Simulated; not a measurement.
# CdO2 (P-3m1): equation of state

How stiff is CdO2 in PBEsol, and what volume does it want? The cell is scaled to several volumes.

Everything below comes from runs of the program. Logs are shortened: lines on timing, memory, paths and dates and some standing lists are left out, and cuts for length are marked.

## (1) The crystal as given

The structure is trigonal, space group P-3m1 (No. 164). The conventional cell has a = 3.476 Å, b = 3.476 Å, c = 4.148 Å, α = 90.00°, β = 90.00°, γ = 120.00°. Around Cd (site symmetry -3m) lie 6 O at 2.25 Å. O (site symmetry 3m) is surrounded by 3 Cd at 2.25 Å.

The cell comes from a database or a generator and needn't be the stable form of this composition.

## (2) Single point, PBEsol, 13.60 Å³/atom (volume scaled by 0.94)

Input file input.yaml:

```yaml
crystal:
  lattice:
    - [3.4052662036, 0.0, 0.0]
    - [-1.7026331018, 2.9490470388, 0.0]
    - [0.0, 0.0, 4.0633976275]
  atoms:
    - { symbol: Cd, position: [0.0, 0.0, 0.0] }
    - { symbol: O, position: [0.3333333333, 0.6666666667, 0.244219] }
    - { symbol: O, position: [0.6666666667, 0.3333333333, 0.755781] }
hamiltonian:
  xc: pbesol
  pseudopotentials: { kind: paw }
kpoints:
  mp_grid: { grid: [9, 9, 7] }
scf:
  occupations: { method: fermi_dirac, width: 0.05 }
output:
  forces: true
  stress: true
  eigenvalues: true
```

Potentials or basis: built-in PAW.

Command:

```bash
$ dft run input.yaml --threads 2 --pin off --max-ram 5632MiB --backend cpu --events-out ev --progress --plain --runs-dir out
```

What it wrote:

```text
Warning: RAYON_NUM_THREADS=2 ignored (pool sized by the plan → 2); use --threads N
Engine: dft, x86_64-unknown-linux-gnu
Pseudopotentials: kind: paw
Pseudopotential: Cd, paw, valence charge 20, recommended cutoff 420 eV (normal), Cd.paw
Pseudopotential: O, paw, valence charge 6, recommended cutoff 420 eV (normal), O.paw
Functional definition: PBEsol
  exchange = pbesol_x
  correlation = pbesol_c
Crystal: 3 atoms, lattice volume = 40.806 Å³
Basis set: ecut = 420 eV, 793 PW (Γ), exchange–correlation on 48×48×60 points (8 copies of the dense FFT grid, shifted against one another)
Bands: 20, of which v1, the nominal top of the filled ones, is band 16 counted from 1 (15 counted from 0)
Symmetry: 12 space group operations
Space group: P-3m1 (ITA 164), of the structure as read, at distance tolerance 3.4e-5 Å
k-points: 69 of 567
Non-local potential: Cd, projectors of the file, l = 0: 3, l = 1: 2, l = 2: 2, l = 3: 1
Non-local potential: O, projectors of the file, l = 0: 2, l = 1: 2, l = 2: 1
PAW form: soft (Blöchl's): semilocal exchange-correlation on the pseudo side does not see the compensation charge
PAW frozen core: Cd, regenerated for the run's functional, and the local potential with it (the file was generated under x = pbe(κ = 0.804, μ = 0.2195149727645171), c = pbe(β = 0.06672455060314922))
PAW frozen core: O, regenerated for the run's functional, and the local potential with it (the file was generated under x = pbe(κ = 0.804, μ = 0.2195149727645171), c = pbe(β = 0.06672455060314922))
PAW one-centre angular grid: Cd, 590 points (default); XC on 64 Gauss nodes
PAW one-centre angular grid: O, 110 points (default); XC on 64 Gauss nodes
Initial density: superposition of atomic densities (neutral atoms: chi_scale 0, normalization atom), corrected by the library's trained network
Initial wavefunctions: pseudopotential atomic-orbital guess
Functional: x = pbesol(κ = 0.804, μ = 0.12345679012345678), c = pbesol(β = 0.046)
SCF iter   1: F=—  HF=-9300.502546 eV  |F-HF|=—  |Δ(HF+E_count)|=         —  Δρ=1.51e-2  dr2=5.39e-2  ethr=1.77e-3  ⟨swp⟩=6.0  Hψ=5963  notcnv=0
preconditioner: auto → LDOS  [metal: Δε(μ)=0.008 eV  Ē_g=13.258 eV  σ=0.050 eV  W_gap=0.04  n_scr=8 (ndim 8)  ℏωp=28.5 eV  f_vac=0.084  D(μ)=4.17/eV (n_scr^D=58)  β→1.0]
SCF iter   2: F=—  HF=-9300.489048 eV  |F-HF|=—  |Δ(HF+E_count)|=   1.35e-2  Δρ=9.44e-3  dr2=1.46e-2  ethr=1.68e-4  ⟨swp⟩=2.0  Hψ=3030  notcnv=0
SCF iter   3: F=—  HF=-9300.486159 eV  |F-HF|=—  |Δ(HF+E_count)|=   2.89e-3  Δρ=2.24e-3  dr2=1.79e-3  ethr=4.55e-5  ⟨swp⟩=2.0  Hψ=2339  notcnv=0
SCF iter   4: F=—  HF=-9300.485971 eV  |F-HF|=—  |Δ(HF+E_count)|=   1.88e-4  Δρ=1.13e-3  dr2=5.18e-4  ethr=5.60e-6  ⟨swp⟩=1.6  Hψ=1594  notcnv=0
SCF iter   5: F=—  HF=-9300.485877 eV  |F-HF|=—  |Δ(HF+E_count)|=   9.31e-5  Δρ=4.93e-4  dr2=8.92e-5  ethr=1.62e-6  ⟨swp⟩=1.8  Hψ=1493  notcnv=0
SCF iter   6: F=—  HF=-9300.485867 eV  |F-HF|=—  |Δ(HF+E_count)|=   1.06e-5  Δρ=1.42e-4  dr2=6.40e-6  ethr=2.79e-7  ⟨swp⟩=2.7  Hψ=2486  notcnv=0
SCF iter   7: F=—  HF=-9300.485865 eV  |F-HF|=—  |Δ(HF+E_count)|=   1.66e-6  Δρ=2.21e-5  dr2=1.52e-7  ethr=2.00e-8  ⟨swp⟩=2.9  Hψ=2527  notcnv=0
SCF iter   8: F=-9300.485865 eV  HF=-9300.485865 eV  |F-HF|=2.67e-10  |Δ(HF+E_count)|=   6.60e-8  Δρ=3.78e-6  dr2=3.11e-9  ethr=3.13e-10  ⟨swp⟩=4.8  Hψ=5181  notcnv=0
SCF 1 converged in 8 iterations: F = -9300.485865 eV  dr2 = 3.11e-9
SCF converged after 8 iterations
Free energy (F): -9300.485865 eV
Harris-Foulkes:  -9300.485865 eV  (|F-HF|=2.67e-10)
Internal energy: -9300.449637 eV  (E = F + TS)
E sigma→0 (E₀):  -9300.467751 eV
Entropy (-TS):   -0.036228 eV (-12.076 meV/atom)
Fermi energy:    7.186853 eV
--- Per-component energies (eV) ---
  E_band       = -492.684304
  E_kinetic    = 842.654054
  E_local      = -4130.567465  (includes V_loc(G=0)·N_el)
  E_nonlocal   = 134.706583
  E_hartree    = 1834.661058
  E_xc         = -317.308898
  E_vxc        = -402.863425  (∫ρ·V_xc dr)
  E_paw        = -4314.956689  (= ΣΔE_a)
  E_vpaw       = -605.938652  (= ΣTr[D̂ρ^β])
  E_aug_tail   = 0.004526  (compensation charges beyond the density's cutoff)
  E_ewald      = -3350.055342
  E_core_change = 0.412536  (= ΣΔE_core)
  E_smearing   = -0.036228  (= −TS)
  E_closure    = 0.000000  (closes the sum)
  Σ components = -9300.485865   (vs F -9300.485865, Δ=0.00e0)
--- Forces (eV/Å), atoms counted from 1 ---
  atom   1  Cd    -0.00000000     0.00000000     0.00000000
  atom   2  O      0.00000000    -0.00000000     0.01158958
  atom   3  O     -0.00000000     0.00000000    -0.01158958
  max |Σ_I F_I| component: 1.16e-17 eV/Å
--- Stress (GPa, compression-positive) ---
       -5.900091       0.000000      -0.000000
        0.000000      -5.900091      -0.000000
       -0.000000      -0.000000      -6.537279
  P = ⅓ Tr σ = -6.1125 GPa (-61.125 kbar)
--- Band table (eV; the first three rows and the last of 69) ---
  k-point 0: bands = ["-93.3720", "-54.4577", "-54.4555", "-54.4555", "-10.2991", "-8.6377", "-0.3735", "-0.3735", "0.0482", "0.7811", "0.7811", "4.8851", "6.0839", "6.0839", "7.1531", "7.1531", "7.1649", "10.6420", "15.6190", "21.0686"]
  k-point 1: bands = ["-93.3720", "-54.4577", "-54.4555", "-54.4555", "-10.2406", "-8.7132", "-0.3697", "-0.3697", "0.1138", "0.7763", "0.7763", "4.9025", "6.0296", "6.0296", "6.8403", "7.2178", "7.2178", "11.0358", "15.4955", "21.0911"]
  k-point 2: bands = ["-93.3720", "-54.4579", "-54.4555", "-54.4555", "-10.0837", "-8.9079", "-0.3610", "-0.3610", "0.2679", "0.7658", "0.7658", "4.9790", "5.9244", "5.9244", "6.1886", "7.3472", "7.3472", "11.9053", "15.0411", "21.1601"]
  k-point 68: bands = ["-93.3715", "-54.4625", "-54.4625", "-54.4567", "-9.2869", "-9.2869", "0.2897", "0.2897", "0.8483", "0.8483", "0.8576", "3.4660", "4.4450", "4.4450", "4.8775", "7.5131", "7.5131", "15.6156", "16.6033", "19.0401"]
```

Wall time 1.4 s (2 threads of Intel Xeon Platinum 8488C (Sapphire Rapids), shared host); peak memory 0.39 GiB.

Results:

```
Free energy            : -9300.4859 eV
Pressure               : -6.1 GPa
Largest force          : 0.012 eV/Å
Band gap on the k mesh : none (metal or under the smearing width)
```

Caveat: the pressure holds a Pulay correction of +0.6 GPa for the finite cutoff; the PAW data sets come from PBE, with cores solved anew for the run's functional, which leaves a small shift of forces and pressure.

## (3) Single point, PBEsol, 13.89 Å³/atom (volume scaled by 0.96)

Edit input.yaml of step 2 so:

```diff
@@ -2,5 +2,5 @@
   lattice:
-    - [3.4052662036, 0.0, 0.0]
-    - [-1.7026331018, 2.9490470388, 0.0]
-    - [0.0, 0.0, 4.0633976275]
+    - [3.4292477416, 0.0, 0.0]
+    - [-1.7146238708, 2.96981566, 0.0]
+    - [0.0, 0.0, 4.0920140466]
   atoms:
```

Potentials or basis: built-in PAW.

Command:

```bash
$ dft run input.yaml --threads 2 --pin off --max-ram 5632MiB --backend cpu --events-out ev --progress --plain --runs-dir out
```

Wall time 1.4 s (2 threads of Intel Xeon Platinum 8488C (Sapphire Rapids), shared host); peak memory 0.41 GiB.

The run converged. Its results:

- Free energy: -9300.4480 eV
- Pressure: -7.8 GPa
- Largest force: 0.107 eV/Å
- Band gap on the k mesh: none (metal or under the smearing width)

Caveat: the pressure holds a Pulay correction of +0.6 GPa for the finite cutoff; the PAW data sets come from PBE, with cores solved anew for the run's functional, which leaves a small shift of forces and pressure.

## (4) Single point, PBEsol, 14.18 Å³/atom (volume scaled by 0.98)

Edit input.yaml of step 3 so:

```diff
@@ -2,5 +2,5 @@
   lattice:
-    - [3.4292477416, 0.0, 0.0]
-    - [-1.7146238708, 2.96981566, 0.0]
-    - [0.0, 0.0, 4.0920140466]
+    - [3.4528984734, 0.0, 0.0]
+    - [-1.7264492367, 2.9902977946, 0.0]
+    - [0.0, 0.0, 4.1202357249]
   atoms:
```

Command:

```bash
$ dft run input.yaml --threads 2 --pin off --max-ram 5632MiB --backend cpu --events-out ev --progress --plain --runs-dir out
```

It took 1.4 s on 2 threads of Intel Xeon Platinum 8488C (Sapphire Rapids), shared host; peak memory 0.4 GiB.

The run converged. Its results:

```
Free energy            : -9300.4015 eV
Pressure               : -9.3 GPa
Largest force          : 0.216 eV/Å
Band gap on the k mesh : none (metal or under the smearing width)
```

Caveat: the pressure holds a Pulay correction of +0.6 GPa for the finite cutoff; the PAW data sets come from PBE, with cores solved anew for the run's functional, which leaves a small shift of forces and pressure.

## (5) Single point, PBEsol, 14.47 Å³/atom

Edit input.yaml of step 4 so:

```diff
@@ -2,5 +2,5 @@
   lattice:
-    - [3.4528984734, 0.0, 0.0]
-    - [-1.7264492367, 2.9902977946, 0.0]
-    - [0.0, 0.0, 4.1202357249]
+    - [3.4762295762, 0.0, 0.0]
+    - [-1.7381147881, 3.0105031223, 0.0]
+    - [0.0, 0.0, 4.148076]
   atoms:
```

Command:

```bash
$ dft run input.yaml --threads 2 --pin off --max-ram 5632MiB --backend cpu --events-out ev --progress --plain --runs-dir out
```

It took 1.4 s on 2 threads of Intel Xeon Platinum 8488C (Sapphire Rapids), shared host; peak memory 0.41 GiB.

It converged, with:

| Property | Result |
| --- | --- |
| Free energy | -9300.3477 eV |
| Pressure | -10.6 GPa |
| Largest force | 0.316 eV/Å |
| Band gap on the k mesh | none (metal or under the smearing width) |

Caveat: the pressure holds a Pulay correction of +0.6 GPa for the finite cutoff; the PAW data sets come from PBE, with cores solved anew for the run's functional, which leaves a small shift of forces and pressure.

## (6) Single point, PBEsol, 14.76 Å³/atom (volume scaled by 1.02)

Edit input.yaml of step 5 so:

```diff
@@ -2,5 +2,5 @@
   lattice:
-    - [3.4762295762, 0.0, 0.0]
-    - [-1.7381147881, 3.0105031223, 0.0]
-    - [0.0, 0.0, 4.148076]
+    - [3.499251635, 0.0, 0.0]
+    - [-1.7496258175, 3.0304408101, 0.0]
+    - [0.0, 0.0, 4.1755475026]
   atoms:
@@ -20 +20,5 @@
   eigenvalues: true
+  write_density: true
+  write_potential: true
+  elf: true
+  volumetric_format: npy
```

Potentials or basis: built-in PAW.

Command:

```bash
$ dft run input.yaml --threads 2 --pin off --max-ram 5632MiB --backend cpu --events-out ev --progress --plain --runs-dir out
```

What it wrote:

```text
Warning: RAYON_NUM_THREADS=2 ignored (pool sized by the plan → 2); use --threads N
Engine: dft, x86_64-unknown-linux-gnu
Pseudopotentials: kind: paw
Pseudopotential: Cd, paw, valence charge 20, recommended cutoff 420 eV (normal), Cd.paw
Pseudopotential: O, paw, valence charge 6, recommended cutoff 420 eV (normal), O.paw
Functional definition: PBEsol
  exchange = pbesol_x
  correlation = pbesol_c
Crystal: 3 atoms, lattice volume = 44.279 Å³
Basis set: ecut = 420 eV, 835 PW (Γ), exchange–correlation on 48×48×60 points (8 copies of the dense FFT grid, shifted against one another)
Bands: 20, of which v1, the nominal top of the filled ones, is band 16 counted from 1 (15 counted from 0)
[... 41 lines left out ...]
  E_aug_tail   = 0.004549  (compensation charges beyond the density's cutoff)
  E_ewald      = -3260.077132
  E_core_change = 0.412536  (= ΣΔE_core)
  E_smearing   = -0.041517  (= −TS)
  E_closure    = -0.000000  (closes the sum)
  Σ components = -9300.287147   (vs F -9300.287147, Δ=0.00e0)
--- Forces (eV/Å), atoms counted from 1 ---
  atom   1  Cd     0.00000000     0.00000000     0.00000000
  atom   2  O     -0.00000000     0.00000000    -0.40875420
  atom   3  O      0.00000000    -0.00000000     0.40875420
  max |Σ_I F_I| component: 0.00e0 eV/Å
--- Stress (GPa, compression-positive) ---
      -12.595103      -0.000000      -0.000000
       -0.000000     -12.595103      -0.000000
       -0.000000       0.000000      -9.889580
  P = ⅓ Tr σ = -11.6933 GPa (-116.933 kbar)
--- Band table (eV; the first three rows and the last of 69) ---
  k-point 0: bands = ["-94.4132", "-55.5090", "-55.4934", "-55.4934", "-11.0322", "-9.6659", "-1.1935", "-1.1935", "-0.8426", "-0.2647", "-0.2647", "3.7994", "5.0398", "5.0398", "5.8785", "5.8785", "5.9952", "9.0893", "14.2844", "19.3395"]
  k-point 1: bands = ["-94.4133", "-55.5091", "-55.4934", "-55.4934", "-10.9827", "-9.7266", "-1.1906", "-1.1906", "-0.7941", "-0.2684", "-0.2684", "3.8194", "4.9906", "4.9906", "5.6956", "5.9360", "5.9360", "9.4595", "14.1013", "19.3588"]
  k-point 2: bands = ["-94.4132", "-55.5091", "-55.4934", "-55.4934", "-10.8497", "-9.8844", "-1.1842", "-1.1842", "-0.6809", "-0.2765", "-0.2765", "3.9011", "4.8972", "4.8972", "5.1018", "6.0500", "6.0500", "10.2718", "13.5478", "19.4161"]
  k-point 68: bands = ["-94.4129", "-55.5084", "-55.4980", "-55.4980", "-10.1910", "-10.1910", "-0.6288", "-0.6288", "-0.2118", "-0.2118", "-0.2072", "2.6223", "3.4770", "3.4770", "3.9752", "6.2548", "6.2548", "13.7181", "15.1379", "17.2801"]
```

rho_z.tsv:

```text
# z_ang	rho[e/angstrom^3]
# format = dft-planar-average/11
# lattice	3.499251635	0.000000000	0.000000000
# lattice	-1.749625817	3.030440810	0.000000000
# lattice	0.000000000	0.000000000	4.175547503
# sites	3
# site	48	0.000000000	0.000000000	0.000000000
# site	8	0.000000000	2.020293873	1.019748036
# site	8	1.749625817	1.010146937	3.155799467
0.000000	2.010000e0
0.139185	1.874154e0
0.278370	1.535038e0
0.417555	1.150192e0
0.556740	8.680084e-1
0.695925	7.427164e-1
[... 22 lines left out ...]
3.897178	1.535038e0
4.036363	1.874154e0
```

Wall time 1.8 s (2 threads of Intel Xeon Platinum 8488C (Sapphire Rapids), shared host); peak memory 0.41 GiB.

What came out:

| Item | Value |
| --- | --- |
| Free energy | -9300.2871 eV |
| Pressure | -11.7 GPa |
| Largest force | 0.409 eV/Å |
| Band gap on the k mesh | none (metal or under the smearing width) |

Caveat: the pressure holds a Pulay correction of +0.6 GPa for the finite cutoff; the PAW data sets come from PBE, with cores solved anew for the run's functional, which leaves a small shift of forces and pressure.

## (7) Single point, PBEsol, 15.05 Å³/atom (volume scaled by 1.04)

Edit input.yaml of step 6 so:

```diff
@@ -2,5 +2,5 @@
   lattice:
-    - [3.499251635, 0.0, 0.0]
-    - [-1.7496258175, 3.0304408101, 0.0]
-    - [0.0, 0.0, 4.1755475026]
+    - [3.521974685, 0.0, 0.0]
+    - [-1.7609873425, 3.0501195486, 0.0]
+    - [0.0, 0.0, 4.2026622072]
   atoms:
@@ -20,5 +20 @@
   eigenvalues: true
-  write_density: true
-  write_potential: true
-  elf: true
-  volumetric_format: npy
```

Command:

```bash
$ dft run input.yaml --threads 2 --pin off --max-ram 5632MiB --backend cpu --events-out ev --progress --plain --runs-dir out
```

Run time: 1.5 s. Hardware: 2 threads of Intel Xeon Platinum 8488C (Sapphire Rapids), shared host; peak memory 0.4 GiB.

The run converged. Its results:

```yaml
Free_energy: -9300.2211 eV
Pressure: -12.7 GPa
Largest_force: 0.494 eV/Å
Band_gap_on_the_k_mesh: none (metal or under the smearing width)
```

Caveat: the pressure holds a Pulay correction of +0.6 GPa for the finite cutoff; the PAW data sets come from PBE, with cores solved anew for the run's functional, which leaves a small shift of forces and pressure.

## (8) Single point, PBEsol, 15.34 Å³/atom (volume scaled by 1.06)

Edit input.yaml of step 7 so:

```diff
@@ -2,5 +2,5 @@
   lattice:
-    - [3.521974685, 0.0, 0.0]
-    - [-1.7609873425, 3.0501195486, 0.0]
-    - [0.0, 0.0, 4.2026622072]
+    - [3.5444082496, 0.0, 0.0]
+    - [-1.7722041248, 3.0695475854, 0.0]
+    - [0.0, 0.0, 4.229431478]
   atoms:
@@ -20 +20,5 @@
   eigenvalues: true
+  write_density: true
+  write_potential: true
+  elf: true
+  volumetric_format: npy
```

Command:

```bash
$ dft run input.yaml --threads 2 --pin off --max-ram 5632MiB --backend cpu --events-out ev --progress --plain --runs-dir out
```

Run time: 1.7 s. Hardware: 2 threads of Intel Xeon Platinum 8488C (Sapphire Rapids), shared host; peak memory 0.41 GiB.

The run converged. Its results:

```yaml
Free_energy: -9300.1503 eV
Pressure: -13.5 GPa
Largest_force: 0.573 eV/Å
Band_gap_on_the_k_mesh: none (metal or under the smearing width)
```

Caveat: the pressure holds a Pulay correction of +0.6 GPa for the finite cutoff; the PAW data sets come from PBE, with cores solved anew for the run's functional, which leaves a small shift of forces and pressure.

## (9) Equation of state, PBEsol

Potentials or basis: built-in PAW.

No new run: the results of the series are fitted here.

What came out:

```yaml
Equilibrium_volume: "12.81 Å³/atom (rough: see the caveat)"
Bulk_modulus_at_fixed_shape_and_positions: 119 GPa (rough)
```

Energy against volume, from the lowest point:
```csv
volume (Å³/atom),energy (meV/atom)
13.602,0.00
13.891,12.63
14.181,28.12
14.470,46.07
14.760,66.24
15.049,88.26
15.338,111.84
```

Caveat: the minimum lies near or beyond the end of the volumes run; the cell was scaled at fixed shape and fractional positions, which overstates the stiffness of a crystal with free parameters, most of all of layers and chains.
